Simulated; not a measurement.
# CoO: under pressure, part 2 of 4

The task, for CoO: follow cell and modes under pressure.

DFT PBE+U, scalar-relativistic, plane waves, PAW. The steps go on from the part before.

## Step 3: Phonons at Γ at 2 GPa

input.yaml

```yaml
crystal:
  lattice:
    - [1.531058087, 0.8839567987, 2.4638797315]
    - [-1.531058087, 0.8839567987, 2.4638797315]
    - [0.0, -1.7679135973, 2.4638797315]
  atoms:
    - { symbol: Co, position: [0.0, 0.0, 0.0], spin: 2.87 }
    - { symbol: O, position: [0.5, 0.5, 0.5], spin: 0.25 }
basis:
  ecutwfc: 420
kpoints:
  mp_grid: { grid: [12, 12, 12] }
hamiltonian:
  xc: pbe
  hubbard: { sites: [{ species: Co, l: d, u_eff: 3.32 }] }
scf:
  occupations: { method: gaussian, width: 0.02 }
output:
  eigenvalues: true
  populations: true
magnetization:
  spin_polarized: true
phonons:
  method: dfpt
  dielectric: true
  rigid_motions: translations
  eigenvectors: true
```

Launch:

```
$ dft run input.yaml --threads 1 --pin off --max-ram 3072MiB --backend cpu --events-out ev --progress --plain --runs-dir out
```

Output:

```text
Warning: RAYON_NUM_THREADS=1 ignored (pool sized by the plan → 1); use --threads N
Co: projections on atomic orbitals take those of the free atom [Ne] 3s2 3p6 3d7 4s2, of charge +0.00 (hamiltonian.pseudopotentials.projection_atoms); the dataset's partial waves leave at most 1.4e-6 of an orbital's norm unspanned inside its sphere
O: projections on atomic orbitals take those of the free atom [He] 2s2 2p4, of charge +0.00 (hamiltonian.pseudopotentials.projection_atoms); the dataset's partial waves leave at most 1.9e-8 of an orbital's norm unspanned inside its sphere
Engine: dft, x86_64-unknown-linux-gnu
Pseudopotentials: kind: paw
Pseudopotential: Co, paw, valence charge 17, recommended cutoff 420 eV (normal), Co.paw
Pseudopotential: O, paw, valence charge 6, recommended cutoff 420 eV (normal), O.paw
Functional definition: PBE
  parameter kappa = 0.804
  parameter beta = 0.06672455060314922
  exchange = pbe_x(kappa = kappa, mu = beta*pi^2/3)
  correlation = pbe_c(beta = beta)
Crystal: 2 atoms, lattice volume = 20.008 Å³
Basis set: ecut = 420 eV, 399 PW (Γ), exchange–correlation on 48×48×48 points (8 copies of the dense FFT grid, shifted against one another)
Bands: 18, of which v1, the nominal top of the filled ones, is band 12 counted from 1 (11 counted from 0)
Symmetry: 12 space group operations
Space group: R-3m (ITA 166), of the structure as read, at distance tolerance 2.7e-5 Å
Magnetic group: BNS 166.97 (UNI 1327), of the structure as read, at distance tolerance 2.7e-5 Å
k-points: 189 of 1728
Non-local potential: Co, projectors of the file, l = 0: 3, l = 1: 2, l = 2: 3, l = 3: 1
Non-local potential: O, projectors of the file, l = 0: 2, l = 1: 2, l = 2: 1
PAW form: soft (Blöchl's): semilocal exchange-correlation on the pseudo side does not see the compensation charge
PAW one-centre angular grid: Co, 590 points (default); XC on 64 Gauss nodes
PAW one-centre angular grid: O, 110 points (default); XC on 64 Gauss nodes
Initial density: superposition of atomic densities (chi_scale 0.1, normalization cell, long waves kept (reshape's long-wave potential 0.00 eV rms))
Starting moments: Σ|m| = 3.12 μB on 2 of 2 sites
Initial wavefunctions: pseudopotential atomic-orbital guess
Functional: x = pbe(κ = 0.804, μ = 0.2195149727645171), c = pbe(β = 0.06672455060314922)
SCF 1 converged in 22 iterations: F = -5690.559931 eV  dr2 = 1.95e-8
Initial density: handed on by an earlier stage of this run
Starting moments: Σ|m| = 3.12 μB on 2 of 2 sites; this step starts from the density that it was given
Initial wavefunctions: those handed on with the density
SCF 2 converged in 9 iterations: F = -5691.415186 eV  dr2 = 8.34e-10
Symmetry: 4 space group operations
k-points: 476 of 1728
Initial density: read from a saved state, or passed on in memory by an earlier SCF of this step, an earlier step, the calling program or the single point that the run made first
Initial wavefunctions: those read from a saved state, or passed on in memory by an earlier step or the calling program
k-points: 476 of 1728 (irreducible under 2 space group operations, time reversal used)
Stability of the state it starts from, as read at its close in the collinear treatment: not read negative (a value of 1 − χ₀K of 0.42, by a stability probe under the symmetry group of the SCF that read it); nothing settles its magnetic order
iter 1 solved again at ethr=7.68e-9 eV; its pass at ethr=3.10e-3 eV (dr2=1.77e-6 eV) is discarded
SCF iter   1: F=—  HF=-5691.415186 eV  |F-HF|=—  |Δ(HF+E_count)|=         —  Δρ=1.39e-6 (↑1.13e-6 ↓1.39e-6)  dr2=7.08e-10  dr2_m=2.04e-11  M=3.000 μB ∫|m|=3.007 μB  β_m=0.30  ethr=7.68e-9  ⟨swp⟩=3.9  Hψ=129411  notcnv=0
preconditioner: auto → none  [insulator: Δε(μ)=1.209 eV  Ē_g=16.090 eV  σ=0.020 eV  W_gap=1.00  n_scr=8 (ndim 8)  ℏωp=32.2 eV  f_vac=0.000  D(μ)=0.00/eV (n_scr^D=0)  ε∞_Penn≈5.0]
SCF iter   2: F=-5691.415186 eV  HF=-5691.415186 eV  |F-HF|=0.00e0  |Δ(HF+E_count)|=   1.35e-8  Δρ=4.73e-7 (↑2.07e-7 ↓4.73e-7)  dr2=2.39e-11  dr2_m=1.24e-11  M=3.000 μB ∫|m|=3.007 μB  ethr=1.00e-12  ⟨swp⟩=4.5  Hψ=83879  notcnv=0
SCF 3 converged in 2 iterations: F = -5691.415186 eV  dr2 = 2.39e-11
NSCF: frozen V_eff on 5 k-points
DFPT response loops at Γ: preconditioner auto → none (the input reference at scf.mixing.eps_inf says where Resta's filter doesn't serve); β = 0.30; Broyden in place of MSR1
```

It took 5.9 min on 1 thread of AMD EPYC 7R43 (Zen 3), shared host.

Time ran out before the run ended; nothing from it is used below.

## Step 4: Elastic constants at 2 GPa

input.yaml: that of step 3 with these lines changed.

```diff
@@ -18,2 +18,4 @@
 output:
+  forces: true
+  stress: true
   eigenvalues: true
@@ -22,6 +24,4 @@
   spin_polarized: true
-phonons:
-  method: dfpt
-  dielectric: true
-  rigid_motions: translations
-  eigenvectors: true
+elastic:
+  mode: relaxed_ion
+  stencil: two_point
```

Launch:

```
$ dft run input.yaml --threads 1 --pin off --max-ram 3072MiB --backend cpu --events-out ev --progress --plain --runs-dir out
```

Output:

```text
Warning: RAYON_NUM_THREADS=1 ignored (pool sized by the plan → 1); use --threads N
Co: projections on atomic orbitals take those of the free atom [Ne] 3s2 3p6 3d7 4s2, of charge +0.00 (hamiltonian.pseudopotentials.projection_atoms); the dataset's partial waves leave at most 1.4e-6 of an orbital's norm unspanned inside its sphere
O: projections on atomic orbitals take those of the free atom [He] 2s2 2p4, of charge +0.00 (hamiltonian.pseudopotentials.projection_atoms); the dataset's partial waves leave at most 1.9e-8 of an orbital's norm unspanned inside its sphere
Engine: dft, x86_64-unknown-linux-gnu
Pseudopotentials: kind: paw
Pseudopotential: Co, paw, valence charge 17, recommended cutoff 420 eV (normal), Co.paw
Pseudopotential: O, paw, valence charge 6, recommended cutoff 420 eV (normal), O.paw
Functional definition: PBE
  parameter kappa = 0.804
  parameter beta = 0.06672455060314922
  exchange = pbe_x(kappa = kappa, mu = beta*pi^2/3)
  correlation = pbe_c(beta = beta)
Crystal: 2 atoms, lattice volume = 20.008 Å³
Basis set: ecut = 420 eV, 399 PW (Γ), exchange–correlation on 48×48×48 points (8 copies of the dense FFT grid, shifted against one another)
Bands: 18, of which v1, the nominal top of the filled ones, is band 12 counted from 1 (11 counted from 0)
Symmetry: 12 space group operations
Space group: R-3m (ITA 166), of the structure as read, at distance tolerance 2.7e-5 Å
Magnetic group: BNS 166.97 (UNI 1327), of the structure as read, at distance tolerance 2.7e-5 Å
k-points: 189 of 1728
Non-local potential: Co, projectors of the file, l = 0: 3, l = 1: 2, l = 2: 3, l = 3: 1
Non-local potential: O, projectors of the file, l = 0: 2, l = 1: 2, l = 2: 1
PAW form: soft (Blöchl's): semilocal exchange-correlation on the pseudo side does not see the compensation charge
PAW one-centre angular grid: Co, 590 points (default); XC on 64 Gauss nodes
PAW one-centre angular grid: O, 110 points (default); XC on 64 Gauss nodes
Initial density: superposition of atomic densities (chi_scale 0.1, normalization cell, long waves kept (reshape's long-wave potential 0.00 eV rms))
Starting moments: Σ|m| = 3.12 μB on 2 of 2 sites
Initial wavefunctions: pseudopotential atomic-orbital guess
Functional: x = pbe(κ = 0.804, μ = 0.2195149727645171), c = pbe(β = 0.06672455060314922)
SCF 1 converged in 22 iterations: F = -5690.559931 eV  dr2 = 1.95e-8
Initial density: handed on by an earlier stage of this run
Starting moments: Σ|m| = 3.12 μB on 2 of 2 sites; this step starts from the density that it was given
Initial wavefunctions: those handed on with the density
SCF 2 converged in 9 iterations: F = -5691.415186 eV  dr2 = 8.34e-10
Symmetry: 4 space group operations
k-points: 476 of 1728
Initial density: read from a saved state, or passed on in memory by an earlier SCF of this step, an earlier step, the calling program or the single point that the run made first
Initial wavefunctions: those read from a saved state, or passed on in memory by an earlier step or the calling program
Stability of the state it starts from, as read at its close in the collinear treatment: not read negative (a value of 1 − χ₀K of 0.42, by a stability probe under the symmetry group of the SCF that read it); nothing settles its magnetic order
iter 1 solved again at ethr=7.80e-9 eV; its pass at ethr=3.10e-3 eV (dr2=1.79e-6 eV) is discarded
SCF iter   1: F=—  HF=-5691.415186 eV  |F-HF|=—  |Δ(HF+E_count)|=         —  Δρ=1.39e-6 (↑1.14e-6 ↓1.39e-6)  dr2=7.10e-10  dr2_m=2.02e-11  M=3.000 μB ∫|m|=3.007 μB  β_m=0.30  ethr=7.80e-9  ⟨swp⟩=3.9  Hψ=51326  notcnv=0
preconditioner: auto → none  [insulator: Δε(μ)=1.209 eV  Ē_g=16.090 eV  σ=0.020 eV  W_gap=1.00  n_scr=8 (ndim 8)  ℏωp=32.2 eV  f_vac=0.000  D(μ)=0.00/eV (n_scr^D=0)  ε∞_Penn≈5.0]
SCF iter   2: F=—  HF=-5691.415186 eV  |F-HF|=—  |Δ(HF+E_count)|=   1.34e-9  Δρ=4.75e-7 (↑2.08e-7 ↓4.75e-7)  dr2=2.43e-11  dr2_m=1.25e-11  M=3.000 μB ∫|m|=3.007 μB  β_m=0.30  ethr=3.09e-12  ⟨swp⟩=3.2  Hψ=13063  notcnv=0
SCF iter   3: F=—  HF=-5691.415186 eV  |F-HF|=—  |Δ(HF+E_count)|=  5.46e-12  Δρ=3.42e-7 (↑1.58e-7 ↓3.42e-7)  dr2=6.19e-12  dr2_m=7.83e-12  M=3.000 μB ∫|m|=3.007 μB  β_m=0.54  ethr=1.05e-13 (applied; sched 1.00e-12)  ⟨swp⟩=2.2  Hψ=8898  notcnv=0
SCF iter   4: F=—  HF=-5691.415186 eV  |F-HF|=—  |Δ(HF+E_count)|=  1.09e-11  Δρ=2.55e-7 (↑1.11e-7 ↓2.55e-7)  dr2=1.13e-11  dr2_m=1.87e-12  M=3.000 μB ∫|m|=3.007 μB  β_m=0.45  ethr=2.69e-14 (applied; sched 1.00e-12)  ⟨swp⟩=2.3  Hψ=10671  notcnv=0
SCF iter   5: F=—  HF=-5691.415186 eV  |F-HF|=—  |Δ(HF+E_count)|=  1.82e-12  Δρ=9.41e-8 (↑2.39e-8 ↓9.41e-8)  dr2=1.06e-12  dr2_m=4.33e-13  M=3.000 μB ∫|m|=3.007 μB  β_m=0.73  ethr=4.90e-14 (applied; sched 1.00e-12)  ⟨swp⟩=2.0  Hψ=9901  notcnv=0
SCF iter   6: F=—  HF=-5691.415186 eV  |F-HF|=—  |Δ(HF+E_count)|=  9.09e-13  Δρ=2.56e-8 (↑9.58e-9 ↓2.56e-8)  dr2=2.76e-14  dr2_m=4.16e-14  M=3.000 μB ∫|m|=3.007 μB  β_m=0.80  ethr=1.00e-12  ⟨swp⟩=2.9  Hψ=22080  notcnv=0
SCF iter   7: F=-5691.415186 eV  HF=-5691.415186 eV  |F-HF|=1.82e-12  |Δ(HF+E_count)|=  2.73e-12  Δρ=2.23e-8 (↑8.73e-9 ↓2.23e-8)  dr2=6.21e-14  dr2_m=3.16e-14  M=3.000 μB ∫|m|=3.007 μB  ethr=1.00e-12  ⟨swp⟩=3.4  Hψ=17554  notcnv=0
SCF 3 converged in 7 iterations: F = -5691.415186 eV  dr2 = 6.21e-14
Crystal: 2 atoms, lattice volume = 19.968 Å³
iter 1 solved again at ethr=4.21e-8 eV; its pass at ethr=3.10e-3 eV (dr2=9.68e-6 eV) is discarded
SCF iter   1: F=—  HF=-5691.414600 eV  |F-HF|=—  |Δ(HF+E_count)|=         —  Δρ=3.19e-4 (↑1.53e-4 ↓3.19e-4)  dr2=1.05e-5  dr2_m=4.83e-6  M=3.000 μB ∫|m|=3.007 μB  β_m=0.30  ethr=4.21e-8  ⟨swp⟩=2.1  Hψ=89590  notcnv=0  defer=1506
preconditioner: auto → none  [insulator: Δε(μ)=1.215 eV  Ē_g=16.109 eV  σ=0.020 eV  W_gap=1.00  n_scr=8 (ndim 8)  ℏωp=32.2 eV  f_vac=0.000  D(μ)=0.00/eV (n_scr^D=0)  ε∞_Penn≈5.0]
[... 15 lines left out ...]
SCF 4 converged in 16 iterations: F = -5691.414610 eV  dr2 = 3.71e-15
Crystal: 2 atoms, lattice volume = 20.048 Å³
[... 2 lines left out ...]
preconditioner: auto → none  [insulator: Δε(μ)=1.200 eV  Ē_g=16.072 eV  σ=0.020 eV  W_gap=1.00  n_scr=8 (ndim 8)  ℏωp=32.1 eV  f_vac=0.000  D(μ)=0.00/eV (n_scr^D=0)  ε∞_Penn≈5.0]
[... 9 lines left out ...]
SCF 5 converged in 10 iterations: F = -5691.415626 eV  dr2 = 1.28e-14
[... 2 lines left out ...]
preconditioner: auto → none  [insulator: Δε(μ)=1.217 eV  Ē_g=16.109 eV  σ=0.020 eV  W_gap=1.00  n_scr=8 (ndim 8)  ℏωp=32.2 eV  f_vac=0.000  D(μ)=0.00/eV (n_scr^D=0)  ε∞_Penn≈5.0]
[... 9 lines left out ...]
SCF 6 converged in 10 iterations: F = -5691.414613 eV  dr2 = 5.38e-16
[... 2 lines left out ...]
preconditioner: auto → none  [insulator: Δε(μ)=1.203 eV  Ē_g=16.072 eV  σ=0.020 eV  W_gap=1.00  n_scr=8 (ndim 8)  ℏωp=32.1 eV  f_vac=0.000  D(μ)=0.00/eV (n_scr^D=0)  ε∞_Penn≈5.0]
[... 5 lines left out ...]
SCF 7 converged in 6 iterations: F = -5691.415630 eV  dr2 = 5.14e-15
[... 2 lines left out ...]
preconditioner: auto → none  [insulator: Δε(μ)=1.207 eV  Ē_g=16.090 eV  σ=0.020 eV  W_gap=1.00  n_scr=8 (ndim 8)  ℏωp=32.2 eV  f_vac=0.000  D(μ)=0.00/eV (n_scr^D=0)  ε∞_Penn≈5.0]
[... 11 lines left out ...]
SCF 8 converged in 12 iterations: F = -5691.415157 eV  dr2 = 2.24e-14
[... 1 line left out ...]
SCF iter   1: F=—  HF=-5691.415160 eV  |F-HF|=—  |Δ(HF+E_count)|=         —  Δρ=2.77e-6 (↑1.72e-6 ↓2.77e-6)  dr2=4.27e-10  dr2_m=2.90e-10  M=3.000 μB ∫|m|=3.007 μB  β_m=0.30  ethr=1.84e-12  ⟨swp⟩=3.2  Hψ=98326  notcnv=0  defer=1458
preconditioner: auto → none  [insulator: Δε(μ)=1.205 eV  Ē_g=16.090 eV  σ=0.020 eV  W_gap=1.00  n_scr=8 (ndim 8)  ℏωp=32.2 eV  f_vac=0.000  D(μ)=0.00/eV (n_scr^D=0)  ε∞_Penn≈5.0]
SCF iter   2: F=—  HF=-5691.415160 eV  |F-HF|=—  |Δ(HF+E_count)|=  9.67e-10  Δρ=1.95e-6 (↑1.20e-6 ↓1.95e-6)  dr2=1.80e-10  dr2_m=1.50e-10  M=3.000 μB ∫|m|=3.007 μB  β_m=0.62  ethr=1.84e-12  ⟨swp⟩=1.0  Hψ=15624  notcnv=0  defer=1458
SCF iter   3: F=—  HF=-5691.415160 eV  |F-HF|=—  |Δ(HF+E_count)|=   1.09e-9  Δρ=7.50e-7 (↑6.75e-7 ↓7.50e-7)  dr2=3.04e-10  dr2_m=2.15e-12  M=3.000 μB ∫|m|=3.007 μB  β_m=0.47  ethr=7.82e-13 (applied; sched 1.00e-12)  ⟨swp⟩=2.0  Hψ=26572  notcnv=0  defer=1458
SCF iter   4: F=—  HF=-5691.415160 eV  |F-HF|=—  |Δ(HF+E_count)|=  5.82e-11  Δρ=1.84e-7 (↑7.19e-8 ↓1.84e-7)  dr2=3.81e-12  dr2_m=1.95e-12  M=3.000 μB ∫|m|=3.007 μB  β_m=0.57  ethr=1.00e-12  ⟨swp⟩=2.5  Hψ=21890  notcnv=0  defer=1458
SCF iter   5: F=—  HF=-5691.415160 eV  |F-HF|=—  |Δ(HF+E_count)|=  3.64e-12  Δρ=9.45e-8 (↑6.35e-8 ↓9.45e-8)  dr2=8.88e-13  dr2_m=5.76e-13  M=3.000 μB ∫|m|=3.007 μB  β_m=0.70  ethr=1.66e-14 (applied; sched 1.00e-12)  ⟨swp⟩=2.2  Hψ=22817  notcnv=0  defer=1508
SCF iter   6: F=—  HF=-5691.415160 eV  |F-HF|=—  |Δ(HF+E_count)|=  3.64e-12  Δρ=7.07e-8 (↑1.56e-8 ↓7.07e-8)  dr2=1.87e-13  dr2_m=2.55e-13  M=3.000 μB ∫|m|=3.007 μB  β_m=0.85  ethr=3.86e-15 (applied; sched 1.00e-12)  ⟨swp⟩=2.0  Hψ=26572  notcnv=0  defer=1508
SCF iter   7: F=—  HF=-5691.415160 eV  |F-HF|=—  |Δ(HF+E_count)|=  4.55e-12  Δρ=6.63e-8 (↑5.43e-9 ↓6.63e-8)  dr2=1.55e-13  dr2_m=2.12e-13  M=3.000 μB ∫|m|=3.007 μB  β_m=0.92  ethr=1.00e-12  ⟨swp⟩=4.0  Hψ=49736  notcnv=0
SCF iter   8: F=—  HF=-5691.415160 eV  |F-HF|=—  |Δ(HF+E_count)|=  1.36e-11  Δρ=6.11e-8 (↑7.48e-9 ↓6.11e-8)  dr2=1.49e-13  dr2_m=1.90e-13  M=3.000 μB ∫|m|=3.007 μB  β_m=0.96  ethr=6.74e-16 (applied; sched 1.00e-12)  ⟨swp⟩=3.6  Hψ=37031  notcnv=0  defer=1510
SCF iter   9: F=—  HF=-5691.415160 eV  |F-HF|=—  |Δ(HF+E_count)|=  7.28e-12  Δρ=3.99e-8 (↑5.51e-9 ↓3.99e-8)  dr2=6.72e-14  dr2_m=8.07e-14  M=3.000 μB ∫|m|=3.007 μB  β_m=0.98  ethr=1.00e-12  ⟨swp⟩=1.9  Hψ=60563  notcnv=0
SCF iter  10: F=-5691.415160 eV  HF=-5691.415160 eV  |F-HF|=9.09e-13  |Δ(HF+E_count)|=  1.82e-12  Δρ=1.16e-8 (↑4.60e-9 ↓1.16e-8)  dr2=9.31e-15  dr2_m=9.02e-15  M=3.000 μB ∫|m|=3.007 μB  ethr=1.00e-12  ⟨swp⟩=4.2  Hψ=54059  notcnv=0
SCF 9 converged in 10 iterations: F = -5691.415160 eV  dr2 = 9.31e-15
SCF converged after 7 iterations
Magnetization: 3.0000 μB (13.0000 up, 10.0000 down)
Absolute magnetization: 3.0055 μB (∫|ρ↑−ρ↓|, with the PAW one-centre terms)
Spin contamination: 0.0032 ħ² per cell (⟨S²⟩ above its minimum at these occupations)
Per-site moments (μB) at R_I (Å): [(2.6123924242107974, 0.8888579940549917), (0.22381432643729154, 0.8888579940549917)]
Free energy (F): -5691.415186 eV
Harris-Foulkes:  -5691.415186 eV  (|F-HF|=1.82e-12)
Internal energy: -5691.415186 eV  (E = F + TS)
E sigma→0 (E₀):  -5691.415186 eV
Fermi energy:    13.388924 eV
--- Per-component energies (eV) ---
  E_band       = -330.821550
  E_kinetic    = 615.978498
  E_local      = -3483.751761  (includes V_loc(G=0)·N_el)
  E_nonlocal   = 514.491526
  E_hartree    = 1427.644946
  E_xc         = -228.434717
  E_vxc        = -293.492619  (∫ρ·V_xc dr)
  E_hubbard    = 0.498452  (on-site DFT+U / exact-exchange correction)
  E_vhub       = -11.078602  (the Hubbard potential's part of the band-sum identity)
  E_paw        = -1676.920242  (= ΣΔE_a)
  E_vpaw       = -528.260904  (= ΣTr[D̂ρ^β])
  E_aug_tail   = 0.002412  (compensation charges beyond the density's cutoff)
  E_ewald      = -2860.924300
  E_smearing   = -0.000000  (= −TS)
  E_closure    = 0.000000  (closes the sum)
  Σ components = -5691.415186   (vs F -5691.415186, Δ=0.00e0)
--- Forces (eV/Å), atoms counted from 1 ---
  atom   1  Co    -0.00000000     0.00000000     0.00000000
  atom   2  O     -0.00000000     0.00000000     0.00000000
  max |Σ_I F_I| component: 8.48e-30 eV/Å
--- Stress (GPa, compression-positive) ---
        1.997718       0.000000      -0.000000
        0.000000       1.997718       0.000000
       -0.000000       0.000000       1.999587
  P = ⅓ Tr σ = 1.9983 GPa (19.983 kbar)
--- Band table (eV; the first three rows and the last of 378) ---
  k-point 0 ↑: bands = ["-83.9408", "-47.6928", "-46.9503", "-46.9503", "-6.4053", "7.4665", "8.0626", "8.0626", "8.6943", "8.6943", "10.5589", "10.5589", "10.5924", "13.9933", "29.7219", "30.8918", "30.8918", "30.9258"]
  k-point 1 ↑: bands = ["-83.9405", "-47.6933", "-46.9521", "-46.9505", "-6.3354", "7.4584", "7.9006", "7.9091", "8.5506", "8.6931", "10.2274", "10.7930", "10.7944", "14.5353", "28.2221", "30.6200", "30.6322", "31.5749"]
  k-point 2 ↑: bands = ["-83.9401", "-47.6948", "-46.9573", "-46.9513", "-6.1382", "7.2930", "7.5039", "7.6054", "8.0971", "8.7727", "9.8743", "11.2617", "11.3056", "15.6413", "26.2131", "29.6410", "29.6558", "31.9281"]
  k-point 188 ↓: bands = ["-80.6580", "-44.2067", "-43.9033", "-43.9033", "-4.7836", "6.2785", "9.2243", "9.2243", "11.0736", "11.0736", "15.2331", "16.8636", "16.8636", "18.4310", "23.3242", "26.5924", "26.5924", "33.8237"]
Occupation matrices written to <dir>
--- Elastic constants: 3 strain directions × 2 members + reference (group order 12) ---
  dense FFT box of the reference and of every strained cell: 24×24×24
  strains applied: 11, 33, 23; error gains: componentwise 1.00 (the most a stress slope's error grows in a printed constant), spectral 1.41 (1 for all six strains in a standard setting)
  C = ∂σ_k/∂η_j (tension-positive GPa; Voigt order 11 22 33 23 13 12):
       264.884    137.121    132.390      1.671      0.000      0.000
       137.121    264.884    132.390     -1.671      0.000      0.000
       132.279    132.279    269.280     -0.000      0.000      0.000
         1.686     -1.686     -0.000     74.992      0.000      0.000
         0.000     -0.000      0.000     -0.000     74.992      1.686
        -0.000      0.000     -0.000      0.000      1.671     63.881
  reference stress σ⁰ (GPa):     -1.998     -1.998     -2.000     -0.000      0.000     -0.000
  C* (energy form; C + prestress term) asymmetry max|C*_kj − C*_jk| = 1.129e-1 GPa — a small one proves nothing (zero by symmetry where the batch's group is 432, −43m or m−3m); a large one is finite-difference/SCF noise where every solve meets its electron count
  moduli (Voigt/Reuss/Hill, GPa): K = 178.07/178.07/178.07   G = 69.26/68.87/69.06   E = 183.47   ν = 0.328
  mechanically stable: yes (min eigenvalue of sym C = 63.63 GPa)
  strain η (Voigt 11):  stress-route row diagonal C_11 = 264.88 GPa, energy-path curvature d²(F+E_count+ΔE)/dδ²/Ω₀ = 264.81 GPa
         δ    σ_11 (GPa)             F (eV)   n_scf  n_hpsi   n_pw
    -2.000e-3      -2.5306       -5691.4146098      16  516011    399   relax 0 steps, max|allowed force component| 1.64e-29 eV/Å
     2.000e-3      -1.4711       -5691.4156262      10  391736    400   relax 0 steps, max|allowed force component| 3.94e-31 eV/Å
  strain η (Voigt 33):  stress-route row diagonal C_33 = 269.28 GPa, energy-path curvature d²(F+E_count+ΔE)/dδ²/Ω₀ = 268.74 GPa
         δ    σ_33 (GPa)             F (eV)   n_scf  n_hpsi   n_pw
    -2.000e-3      -2.5394       -5691.4146132      10  137639    399   relax 0 steps, max|allowed force component| 7.36e-30 eV/Å
     2.000e-3      -1.4623       -5691.4156296       6  105039    400   relax 0 steps, max|allowed force component| 4.91e-30 eV/Å
  strain η (Voigt 23):  stress-route row diagonal C_44 = 74.99 GPa, energy-path curvature d²(F+E_count+ΔE)/dδ²/Ω₀ = 75.48 GPa
         δ    σ_23 (GPa)             F (eV)   n_scf  n_hpsi   n_pw
    -2.000e-3      -0.1499       -5691.4151574      12  456424    399   relax 0 steps, max|allowed force component| 0.00e0 eV/Å
     2.000e-3       0.1500       -5691.4151596      10  426518    399   relax 0 steps, max|allowed force component| 0.00e0 eV/Å
--- Löwdin populations: 2 sites ---
  site symbol       q [e]    m [muB]
     0     Co     15.7997     2.7098
     1      O      7.0718     0.2848
  spilling = 0.005588 (of n_electrons = 23.000000)
```

It took 3.8 min on 1 thread of AMD EPYC 7R43 (Zen 3), shared host; peak memory 1.2 GiB.

The cell stands under 2.0 GPa, so these are stress–strain coefficients at that pressure.

Derived from the tensor and the density, 6.219 g/cm³, with v_l = √((B+4G/3)/ρ), v_t = √(G/ρ), v_m = [(2/v_t³+1/v_l³)/3]^(−1/3) and Θ = (ħ/k_B)·v_m·(6π²n/V)^(1/3):

| quantity | value |
| --- | --- |
| bulk modulus B | 178.1 GPa |
| shear modulus G | 69.1 GPa |
| B/G | 2.58 |
| universal anisotropy index | 0.03 |
| sound speeds v_l, v_t | 6591, 3332 m/s |
| Debye temperature Θ | 516 K |

Young's modulus by Cartesian direction:

| direction | E (GPa) |
| --- | --- |
| (1, 0, 0) | 174 |
| (0, 1, 0) | 174 |
| (0, 0, 1) | 182 |
| (1, 1, 0) | 174 |
| (1, 0, 1) | 191 |
| (0, 1, 1) | 188 |
| (1, 1, 1) | 190 |

(Continued in part 3 of 4.)
